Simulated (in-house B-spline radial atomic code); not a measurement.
**At⁴⁷⁺: ionisation energy by several methods**

How far do functionals differ on the ionisation energy of At⁴⁷⁺? Each run solves At⁴⁷⁺ and then the next ion ([Kr] 4d1).

Method: non-relativistic, several functionals, spin-polarised, exact exchange averaged over the configuration; spherical all-electron atom at the radial basis limit. Code: in-house B-spline radial atomic code version 1.

## Step 1: Starting point

```
element       : astatine (Z = 85)
charge        : +47
electrons     : 38
configuration : [Kr] 4d2
nucleus       : point
```

The outer shells:

[Kr] 4d2
```
[Kr] core
4d [↑ ][↑ ][  ][  ][  ]
```

Where spins are not typed, each open shell is filled with up spins first.

## Step 2: r2SCAN0, a global hybrid

Input settings:

```ini
Z = 85
electrons = 38.0
configuration = [Kr] 4d2
hamiltonian = nr
method = r2scan0
spin_polarised = True
exact_exchange = averaged over the configuration
```

Launch:

```
$ python run_scf.py task.json out
```

The settings of every run stand in task.json; they run in order.

Results of the run (chosen fields of its result record, rounded):

```text
{
  "status": "converged",
  "scf [iteration, energy, orbital gradient]": [
    [1, -19737.8476438, 0.213],
    [2, -19737.8561744, 0.00211],
    [3, -19737.8561767, 0.00103],
    [4, -19737.8561772, 0.00051],
    [5, -19737.8561773, 2.5e-05],
    [6, -19737.8561773, 3.96e-06],
    [7, -19737.8561773, 5.26e-08]
  ],
  "energy [hartree]": {"total": -19737.8561773, "kinetic": 19735.6777284, "nuclear": -43281.231602, "coulomb": 4096.96295405, "exact_exchange": -71.47480343, "xc": -217.790454405},
  "orbitals [hartree, bohr; first row names the columns]": [
    ["name", "occ", "eps", "<r>", "<r^2>", "<1/r>", "r_max", "density_at_nucleus", "spin_orbit_zeta"],
    ["1s up", 1.0, -3223.6782, 0.017803, 0.00042349, 84.436, 0.011818, 192920.0, "-"],
    ["1s down", 1.0, -3223.6756, 0.017803, 0.00042349, 84.437, 0.011818, 192920.0, "-"],
    ["2s up", 1.0, -621.58992, 0.074663, 0.0065304, 19.979, 0.064037, 21577.0, "-"],
    ["2s down", 1.0, -621.40252, 0.074659, 0.00653, 19.981, 0.064032, 21582.0, "-"],
    ["2p up", 3.0, -602.34158, 0.063058, 0.0048102, 19.996, 0.04965, "-", 48.456],
    ["2p down", 3.0, -602.18998, 0.063051, 0.0048091, 19.999, 0.049643, "-", 48.472],
    ["3s up", 1.0, -213.0879, 0.18421, 0.038592, 7.9491, 0.17264, 5099.3, "-"],
    ["3s down", 1.0, -213.0183, 0.18409, 0.038536, 7.9539, 0.17262, 5104.9, "-"],
    ["3p up", 3.0, -204.13649, 0.17492, 0.035283, 7.8943, 0.16204, "-", 11.149],
    ["3p down", 3.0, -204.0624, 0.17482, 0.035235, 7.8972, 0.16203, "-", 11.154],
    ["3d up", 5.0, -187.77798, 0.15204, 0.026818, 7.8033, 0.12677, "-", 1.8222],
    ["3d down", 5.0, -187.63858, 0.15205, 0.026812, 7.8017, 0.12686, "-", 1.8208],
    ["4s up", 1.0, -101.61534, 0.36214, 0.14704, 3.9744, 0.35837, 1683.4, "-"],
    ["4s down", 1.0, -101.23961, 0.36261, 0.14739, 3.9654, 0.35847, 1674.0, "-"],
    ["4p up", 3.0, -97.466458, 0.35797, 0.14462, 3.919, 0.35327, "-", 3.6248],
    ["4p down", 3.0, -97.056629, 0.35844, 0.14498, 3.9107, 0.35337, "-", 3.6051],
    ["4d up", 2.0, -90.290804, 0.34482, 0.13563, 3.8213, 0.33576, "-", 0.5763]
  ],
  "sum_r [bohr^k]": {"-1": 509.191, "1": 7.064839, "2": 2.034085},
  "density_at_nucleus [bohr^-3]": 442552.3,
  "spin_density_at_nucleus [bohr^-3]": -1.6441,
  "mass_velocity [hartree]": -4464.656,
  "darwin [hartree]": 3146.546,
  "radius_at_0.001 [bohr]": 0.9328,
  "radius_enclosing_fraction [bohr]": {"0.5": 0.1507, "0.9": 0.3951, "0.99": 0.5739},
  "slater [hartree]": {
    "F0(4p up,4p up)": 2.5019,
    "F2(4p up,4p up)": 1.308,
    "F0(4p up,4p down)": 2.5002,
    "F2(4p up,4p down)": 1.3075,
    "F0(4p up,4d up)": 2.5444,
    "F2(4p up,4d up)": 1.3028,
    "G1(4p up,4d up)": 1.5714,
    "G3(4p up,4d up)": 1.0214,
    "F0(4p down,4p down)": 2.4986,
    "F2(4p down,4p down)": 1.3071,
    "F0(4p down,4d up)": 2.5427,
    "F2(4p down,4d up)": 1.3022,
    "F0(4d up,4d up)": 2.5999,
    "F2(4d up,4d up)": 1.3295,
    "F4(4d up,4d up)": 0.90865
  },
  "ionisation_energy [hartree]": 91.1655476
}
```

Wall time 0.55 s (1 thread, shared host).

The run also solves the next ion with the same method; the record keeps the difference, ionisation_energy. radius_at_0.001 is where the density falls to 0.001 electrons per bohr³. Meta-GGA runs start from a PBE run whose iterations are not counted.

Radial density 4πr²n(r) and radial functions P(r) = rR(r):

| r (bohr) | 4πr²n | 4p down | 4d up |
| --- | --- | --- | --- |
| 0.00122 | 6.727 | 0.0052 | 0.0000 |
| 0.00176 | 12.77 | 0.0106 | 0.0001 |
| 0.00253 | 23.16 | 0.0212 | 0.0003 |
| 0.00365 | 39.88 | 0.0421 | 0.0009 |
| 0.00527 | 63.25 | 0.0818 | 0.0027 |
| 0.00759 | 89.06 | 0.1533 | 0.0076 |
| 0.0109 | 107.3 | 0.2732 | 0.0205 |
| 0.0158 | 108.5 | 0.4602 | 0.0544 |
| 0.0227 | 101.8 | 0.6878 | 0.1333 |
| 0.0328 | 117.7 | 0.8648 | 0.3041 |
| 0.0472 | 150.3 | 0.7657 | 0.6080 |
| 0.0681 | 141.8 | 0.1487 | 1.0154 |
| 0.0981 | 123.0 | -0.8292 | 1.2522 |
| 0.141 | 139.6 | -1.2163 | 0.8006 |
| 0.204 | 81.25 | -0.0224 | -0.5766 |
| 0.294 | 45.15 | 1.7171 | -1.8477 |
| 0.424 | 30.80 | 1.7545 | -1.6354 |
| 0.611 | 3.408 | 0.5911 | -0.5595 |
| 0.880 | 0.03080 | 0.0560 | -0.0589 |
| 1.27 | 8.826e-06 | 0.0009 | -0.0012 |

Clear maxima of the radial density (full grid of the record): 0.013, 0.057, 0.14 bohr.

X-ray form factor of the spherical density:

```
sinθ/λ (1/Å)  f (electrons)
           0         38.000
         0.1         37.851
         0.2         37.409
         0.3         36.692
         0.4         35.728
         0.6         33.215
         0.8         30.216
           1         27.085
         1.4         21.459
         1.8         17.333
         2.5         12.677
           4          6.576
           6          4.069
```

## Step 3: CAM-B3LYP, a range-separated hybrid

The settings differ from step 2 so:

```diff
@@ -4,3 +4,3 @@
 hamiltonian = nr
-method = r2scan0
+method = camb3lyp
 spin_polarised = True
```

Results of the run:

```text
{
  "status": "converged",
  "iterations": 8,
  "energy [hartree]": {"total": -19738.5338357, "kinetic": 19736.4219813, "nuclear": -43282.4950659, "coulomb": 4097.47140171, "exact_exchange": -57.4403949213, "xc": -232.491757934},
  "orbitals [hartree, bohr; first row names the columns]": [
    ["name", "occ", "eps", "<r>"],
    ["1s up", 1.0, -3220.0557, 0.017801],
    ["1s down", 1.0, -3220.0522, 0.017801],
    ["2s up", 1.0, -619.9193, 0.074668],
    ["2s down", 1.0, -619.7845, 0.074666],
    ["2p up", 3.0, -600.94887, 0.063045],
    ["2p down", 3.0, -600.83537, 0.063039],
    ["3s up", 1.0, -212.38959, 0.18441],
    ["3s down", 1.0, -212.31189, 0.18432],
    ["3p up", 3.0, -203.55733, 0.17504],
    ["3p down", 3.0, -203.48242, 0.17495],
    ["3d up", 5.0, -187.38905, 0.15204],
    ["3d down", 5.0, -187.27767, 0.15203],
    ["4s up", 1.0, -101.36081, 0.36217],
    ["4s down", 1.0, -101.06021, 0.36245],
    ["4p up", 3.0, -97.330085, 0.35779],
    ["4p down", 3.0, -97.005522, 0.35809],
    ["4d up", 2.0, -90.314083, 0.3444]
  ],
  "sum_r [bohr^k]": {"-1": 509.2058, "1": 7.063282, "2": 2.033097},
  "ionisation_energy [hartree]": 91.1961493
}
```

Wall time 0.91 s (1 thread, shared host).

## Step 4: M06-2X, a global hybrid

The settings differ from step 3 so:

```diff
@@ -4,3 +4,3 @@
 hamiltonian = nr
-method = camb3lyp
+method = m062x
 spin_polarised = True
```

Results of the run:

```text
{
  "status": "converged",
  "iterations": 7,
  "energy [hartree]": {"total": -19739.1407096, "kinetic": 19736.5455684, "nuclear": -43283.2663332, "coulomb": 4097.59148944, "exact_exchange": -154.382047434, "xc": -135.629386822},
  "orbitals [hartree, bohr; first row names the columns]": [
    ["name", "occ", "eps", "<r>"],
    ["1s up", 1.0, -3226.5602, 0.017807],
    ["1s down", 1.0, -3226.556, 0.017807],
    ["2s up", 1.0, -622.39953, 0.074705],
    ["2s down", 1.0, -622.29865, 0.074707],
    ["2p up", 3.0, -603.55206, 0.063043],
    ["2p down", 3.0, -603.42852, 0.063042],
    ["3s up", 1.0, -213.50744, 0.18454],
    ["3s down", 1.0, -213.34511, 0.18435],
    ["3p up", 3.0, -204.66898, 0.17501],
    ["3p down", 3.0, -204.53624, 0.17482],
    ["3d up", 5.0, -188.33168, 0.15198],
    ["3d down", 5.0, -188.19716, 0.15191],
    ["4s up", 1.0, -101.75826, 0.36235],
    ["4s down", 1.0, -101.47499, 0.36274],
    ["4p up", 3.0, -97.671211, 0.35774],
    ["4p down", 3.0, -97.31104, 0.35828],
    ["4d up", 2.0, -90.687777, 0.34402]
  ],
  "sum_r [bohr^k]": {"-1": 509.2149, "1": 7.062316, "2": 2.032663},
  "ionisation_energy [hartree]": 91.2332732
}
```

It took 0.49 s on 1 thread, shared host.

## Step 5: Results

| method | rung | total energy (hartree) | ΔSCF (eV) | −ε highest (eV) | ΔSCF less tabulated (eV) |
| --- | --- | --- | --- | --- | --- |
| r2SCAN0 | global hybrid | -19737.8562 | 2480.74 | 2456.94 (4d up) | -29.26 |
| M06-2X | global hybrid | -19739.1407 | 2482.58 | 2467.74 (4d up) | -27.42 |
| CAM-B3LYP | range-separated hybrid | -19738.5338 | 2481.57 | 2457.57 (4d up) | -28.43 |

**Reading.** The tabulated ionisation energy is 2510 ± 4 eV (tabulated theoretical; NIST Atomic Spectra Database). M06-2X comes nearest (-27.42 eV) and r2SCAN0 is farthest (-29.26 eV, 1.2 %). All methods miss on the same side by much the same amount, which points to something that they share. These runs lack relativity altogether, which can outweigh the gaps between the methods, so the nearest may be so by luck. These runs leave out relativity, which matters at this nuclear charge. Open shells are averaged (over orientations, and over spins where the run is restricted), while tables refer to the lowest levels.

What each method cost (CPU seconds, one thread, shared host; runs marked * also made radial tables):

| method | CPU time | miss (eV) |
| --- | --- | --- |
| M06-2X | 0.49 s | -27.42 |
| r2SCAN0* | 0.55 s | -29.26 |
| CAM-B3LYP | 0.91 s | -28.43 |
